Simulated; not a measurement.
# SiTeS: properties of a relaxed candidate

This session takes a relaxed cell of SiTeS and sets out to compute bands, density of states and charges, tighten the relaxation and compute its phonons.

Computed with an electronic-structure code (DFT PBE, scalar-relativistic, plane waves, PAW, unless a step's input says otherwise).

1 further run of the same task is left out (set aside as unsound or not needed).

## 1. The structure to begin with

The structure is orthorhombic, space group Pmm2 (No. 25). The conventional cell has a = 3.564 Å, b = 3.852 Å, c = 29.597 Å, α = 90.00°, β = 90.00°, γ = 90.00°. Si (site symmetry mm2) has 2 S at 2.20 Å as nearest neighbours. Te (site symmetry mm2) is surrounded by 2 Si at 2.55 Å. S (site symmetry mm2) is surrounded by 2 Si at 2.20 Å.

Coordinates:

```cif
data_structure
_symmetry_space_group_name_H-M 'Pmm2'
_symmetry_Int_Tables_number 25
_cell_length_a 3.5639
_cell_length_b 3.8518
_cell_length_c 29.5965
_cell_angle_alpha 90.000
_cell_angle_beta 90.000
_cell_angle_gamma 90.000
_cell_volume 406.28
loop_
_atom_site_label
_atom_site_type_symbol
_atom_site_symmetry_multiplicity
_atom_site_Wyckoff_symbol
_atom_site_fract_x
_atom_site_fract_y
_atom_site_fract_z
_atom_site_occupancy
Si1 Si 1 a 0.00000 0.00000 0.28065 1
Te1 Te 1 b 0.00000 0.50000 0.33705 1
S1 S 1 c 0.50000 0.00000 0.23720 1
```

It is the end of an earlier relaxation with the same method, from a generated guess; it needn't be the stable form of this composition. At a tolerance of 0.05 Å it has layer group pmm2 (No. 23); it has 4.58 Å²/atom, an uncorrected energy of -0.19 eV/atom over the elements.

Only a and b are periodic; c spans vacuum, so the box's volume, pressure and space group aren't properties of the sheet.

## 2. Static run: bands, density of states and charges

The input, input.yaml:

```yaml
crystal:
  lattice:
    - [3.563880387, 0.0, 0.0]
    - [0.0, 3.8518113381, 0.0]
    - [0.0, 0.0, 29.59651856]
  atoms:
    - { symbol: Si, position: [0.0, 0.0, 0.2806478203] }
    - { symbol: Te, position: [0.0, 0.5, 0.337046254] }
    - { symbol: S, position: [0.5, 0.0, 0.2372037722] }
  periodic: [true, true, false]
basis:
  ecutwfc: 420
kpoints:
  mp_grid: { grid: [14, 12, 1] }
  band_path:
    path:
      - [0.0, 0.0, 0.0]
      - [0.5, 0.0, 0.0]
      - [0.5, 0.5, 0.0]
      - [0.0, 0.5, 0.0]
      - [0.0, 0.0, 0.0]
    npoints: 14
hamiltonian:
  xc: pbe
scf:
  occupations: { method: gaussian, width: 0.1 }
  n_extra_bands: 7
output:
  forces: true
  stress: true
  eigenvalues: true
  populations: true
  dos: { projected: true, de: 0.02, nscf_kmesh: { grid: [17, 15, 1] } }
  bader: true
```

Launch:

```
> dft run input.yaml --threads 1 --pin off --max-ram 2048MiB --backend cpu --events-out ev --progress --plain --runs-dir out
```

What it wrote:

```text
Warning: RAYON_NUM_THREADS=1 ignored (pool sized by the plan → 1); use --threads N
scf.n_extra_bands = 7 over 13 filled bands (N_el = 26.0): the run solves 20 bands
Engine: dft, aarch64-unknown-linux-gnu
Pseudopotentials: kind: paw
Pseudopotential: Si, paw, valence charge 4, recommended cutoff 420 eV (normal), Si.paw
Pseudopotential: Te, paw, valence charge 16, recommended cutoff 420 eV (normal), Te.paw
Pseudopotential: S, paw, valence charge 6, recommended cutoff 420 eV (normal), S.paw
Functional definition: PBE
  parameter kappa = 0.804
  parameter beta = 0.06672455060314922
  exchange = pbe_x(kappa = kappa, mu = beta*pi^2/3)
  correlation = pbe_c(beta = beta)
Crystal: 3 atoms, lattice volume = 406.283 Å³
Basis set: ecut = 420 eV, 7913 PW (Γ), exchange–correlation on 48×54×400 points (8 copies of the dense FFT grid, shifted against one another)
Bands: 20, of which v1, the nominal top of the filled ones, is band 13 counted from 1 (12 counted from 0)
Symmetry: 4 space group operations
Space group: Pmm2 (ITA 25), of the structure as read, at distance tolerance 7.4e-5 Å
k-points: 56 of 168
Non-local potential: Si, projectors of the file, l = 0: 2, l = 1: 2, l = 2: 2
Non-local potential: Te, projectors of the file, l = 0: 2, l = 1: 2, l = 2: 2, l = 3: 2
Non-local potential: S, projectors of the file, l = 0: 2, l = 1: 2, l = 2: 2
PAW form: soft (Blöchl's): semilocal exchange-correlation on the pseudo side does not see the compensation charge
PAW one-centre angular grid: Si, 110 points (default); XC on 64 Gauss nodes
PAW one-centre angular grid: Te, 590 points (default); XC on 64 Gauss nodes
PAW one-centre angular grid: S, 110 points (default); XC on 64 Gauss nodes
Initial density: superposition of atomic densities (neutral atoms: chi_scale 0, normalization atom), corrected by the library's trained network
Initial wavefunctions: pseudopotential atomic-orbital guess
Functional: x = pbe(κ = 0.804, μ = 0.2195149727645171), c = pbe(β = 0.06672455060314922)
SCF iter   1: F=—  HF=-8518.434564 eV  |F-HF|=—  |Δ(HF+E_count)|=         —  Δρ=3.07e-3  dr2=3.71e-1  ethr=1.77e-3  ⟨swp⟩=13.6  Hψ=10086  notcnv=0  defer=2
preconditioner: auto → LDOS  [metal: Δε(μ)=0.024 eV  Ē_g=10.205 eV  σ=0.100 eV  W_gap=0.13  n_scr=26 (ndim 8)  ℏωp=7.4 eV  f_vac=0.761  D(μ)=0.78/eV (n_scr^D=4)  β→1.0]
SCF iter   2: F=—  HF=-8518.449151 eV  |F-HF|=—  |Δ(HF+E_count)|=   1.46e-2  Δρ=3.32e-3  dr2=4.52e-1  ethr=1.43e-3  ⟨swp⟩=3.8  Hψ=2200  notcnv=0  defer=117
SCF iter   3: F=—  HF=-8518.403758 eV  |F-HF|=—  |Δ(HF+E_count)|=   4.54e-2  Δρ=1.00e-3  dr2=3.76e-2  ethr=1.43e-3  ⟨swp⟩=2.5  Hψ=1312  notcnv=0  defer=117
SCF iter   4: F=—  HF=-8518.401340 eV  |F-HF|=—  |Δ(HF+E_count)|=   2.42e-3  Δρ=2.35e-4  dr2=9.41e-4  ethr=1.45e-4  ⟨swp⟩=2.8  Hψ=1934  notcnv=0  defer=114
SCF iter   5: F=—  HF=-8518.401318 eV  |F-HF|=—  |Δ(HF+E_count)|=   2.14e-5  Δρ=1.16e-4  dr2=1.04e-4  ethr=3.62e-6  ⟨swp⟩=2.8  Hψ=1766  notcnv=0  defer=114
SCF iter   6: F=—  HF=-8518.401332 eV  |F-HF|=—  |Δ(HF+E_count)|=   1.36e-5  Δρ=1.20e-4  dr2=1.19e-4  ethr=4.00e-7  ⟨swp⟩=2.7  Hψ=1862  notcnv=0  defer=114
SCF iter   7: F=—  HF=-8518.401312 eV  |F-HF|=—  |Δ(HF+E_count)|=   2.02e-5  Δρ=5.97e-5  dr2=3.37e-5  ethr=4.00e-7  ⟨swp⟩=2.4  Hψ=1617  notcnv=0  defer=114
SCF iter   8: F=—  HF=-8518.401308 eV  |F-HF|=—  |Δ(HF+E_count)|=   3.98e-6  Δρ=1.84e-5  dr2=3.25e-6  ethr=1.30e-7  ⟨swp⟩=2.5  Hψ=1790  notcnv=0  defer=114
SCF iter   9: F=-8518.401307 eV  HF=-8518.401307 eV  |F-HF|=7.82e-9  |Δ(HF+E_count)|=   7.19e-7  Δρ=1.77e-6  dr2=2.53e-8  ethr=3.85e-10  ⟨swp⟩=18.1  Hψ=8700  notcnv=0
SCF 1 converged in 9 iterations: F = -8518.401307 eV  dr2 = 2.53e-8
NSCF: frozen V_eff on 57 k-points
NSCF: frozen V_eff on 72 k-points
SCF converged after 9 iterations
Free energy (F): -8518.401307 eV
Harris-Foulkes:  -8518.401307 eV  (|F-HF|=7.82e-9)
Internal energy: -8518.395876 eV  (E = F + TS)
E sigma→0 (E₀):  -8518.398591 eV
Entropy (-TS):   -0.005431 eV (-1.810 meV/atom)
Fermi energy:    -3.981949 eV
--- Per-component energies (eV) ---
  E_band       = -585.465528
  E_kinetic    = 327.002057
  E_local      = -27725.324752  (includes V_loc(G=0)·N_el)
  E_nonlocal   = -256.652528
  E_hartree    = 13847.038370
  E_xc         = -275.686599
  E_vxc        = -237.036325  (∫ρ·V_xc dr)
  E_paw        = -5775.339037  (= ΣΔE_a)
  E_vpaw       = -387.541930  (= ΣTr[D̂ρ^β])
  E_aug_tail   = -0.000174  (compensation charges beyond the density's cutoff)
  E_ewald      = 11340.566785
  E_smearing   = -0.005431  (= −TS)
  E_closure    = 0.000000  (closes the sum)
  Σ components = -8518.401307   (vs F -8518.401307, Δ=0.00e0)
--- Forces (eV/Å), atoms counted from 1 ---
  atom   1  Si     0.00000000    -0.00000000    -0.00506842
  atom   2  Te    -0.00000000    -0.00000000     0.00025154
  atom   3  S     -0.00000000     0.00000000     0.00476929
  max |Σ_I F_I| component: 4.76e-5 eV/Å
--- 2D stress c σ (N/m, compression-positive) ---
       -0.010608       0.000000       0.000000
        0.000000      -0.011065       0.000000
        0.000000       0.000000       0.000000
  P = ½ c Tr σ = -0.0108 N/m
--- Band table (eV; the first three rows and the last of 56) ---
  k-point 0: bands = ["-41.5529", "-41.5525", "-41.4208", "-41.3662", "-41.3563", "-19.1875", "-16.8243", "-10.8001", "-8.9182", "-8.0279", "-7.2599", "-5.9493", "-4.3283", "-4.0856", "-3.7410", "-1.0594 (-1.0607°)", "-0.4289", "-0.2136", "0.1335", "0.4782"]
  k-point 1: bands = ["-41.5532", "-41.5520", "-41.4209", "-41.3662", "-41.3563", "-19.1626", "-16.7891", "-10.8322", "-8.9064", "-8.3497", "-7.2082", "-6.2070", "-4.2880", "-4.0573", "-3.1856", "-1.0684 (-1.0692°)", "-0.6283 (-0.6301°)", "-0.1025", "0.2443", "0.4278"]
  k-point 2: bands = ["-41.5536", "-41.5507", "-41.4212", "-41.3662", "-41.3560", "-19.0932", "-16.6865", "-10.9824", "-8.9125", "-8.8736", "-7.3023", "-6.5342", "-4.1717", "-4.0109", "-2.0602 (-2.0602°)", "-1.4111 (-1.4111°)", "-0.5148 (-0.5188°)", "0.1530", "0.2704", "0.4762"]
  k-point 55: bands = ["-41.5549", "-41.5449", "-41.4265", "-41.3701", "-41.3395", "-17.7052", "-15.2899", "-13.8759", "-10.0343", "-8.5718", "-8.2147", "-7.7522", "-6.9443", "-3.4137", "-2.6529", "-2.2386", "0.4049", "1.3573", "2.0267", "3.2762"]
  ° read free of the cell's end (the report's vacuum.weakly_bound_levels)
--- Löwdin populations: 3 sites ---
  site symbol       q [e]
     0     Si      3.5820
     1     Te     15.9826
     2      S      6.2261
  spilling = 0.008050 (of n_electrons = 26.000000)
--- Bader charges: 3 sites ---
  site symbol  charge [e]  shift [e]
     0     Si      1.5443     0.0107
     1     Te     -0.3722     0.0006
     2      S     -1.1721     0.0101
  estimated error of the sums over rays = 4.4e-4 e
```

Run time: 3.1 min. Hardware: 1 thread of Arm Neoverse V1, shared host; peak memory 0.8 GiB.

By site:

| atom | Löwdin electrons | Bader charge (e) | Bader volume (Å³) |
| --- | --- | --- | --- |
| Si1 | 3.58 | +1.54 | 12.3 |
| Te2 | 15.98 | -0.37 | 41.4 |
| S3 | 6.23 | -1.17 | 34.3 |

The Löwdin counts miss 0.21 of the 26 electrons, which the atomic orbitals do not span, so they are no charges.

bands.tsv at the labelled points (eV, zero at the Fermi level; the bands nearest the Fermi level):

```tsv
point	band 10	band 11	band 12	band 13	band 14	band 15	band 16	band 17
Γ	-4.05	-3.28	-1.97	-0.35	-0.10	0.24	2.92	3.55
X	-4.04	-3.48	-2.83	-2.11	0.77	2.44	2.96	3.06
S	-4.59	-4.23	-3.77	-2.96	0.57	1.33	1.74	4.39
Y	-4.75	-4.17	-2.77	-0.21	0.45	1.78	3.28	3.33
Γ	-4.05	-3.28	-1.97	-0.35	-0.10	0.24	2.92	3.55
```

States per cell in windows of 1 eV, from dos.tsv and pdos.tsv (zero at the Fermi level):

```
from  to  total  Si 3s  Si 3p  Te 5p  S 3p
  -8  -7   0.55   0.17   0.04   0.09  0.12
  -7  -6   0.45   0.03   0.13   0.10  0.14
  -6  -5   1.97   0.02   0.60   0.39  0.81
  -5  -4   2.21   0.03   0.51   0.67  0.87
  -4  -3   2.27   0.01   0.29   1.09  0.79
  -3  -2   2.11   0.00   0.03   0.86  1.17
  -2  -1   0.55   0.00   0.01   0.38  0.13
  -1   0   0.57   0.04   0.04   0.38  0.06
   0   1   1.44   0.33   0.25   0.42  0.22
   1   2   1.41   0.19   0.41   0.36  0.17
   2   3   2.80   0.09   1.13   0.48  0.36
   3   4   2.11   0.03   0.76   0.22  0.25
```

The solved bands begin to run out at 4.4 eV, so nothing above is shown.

A further 15 or so states lie below the table's range.

(Part 1 of 2 ends here.)
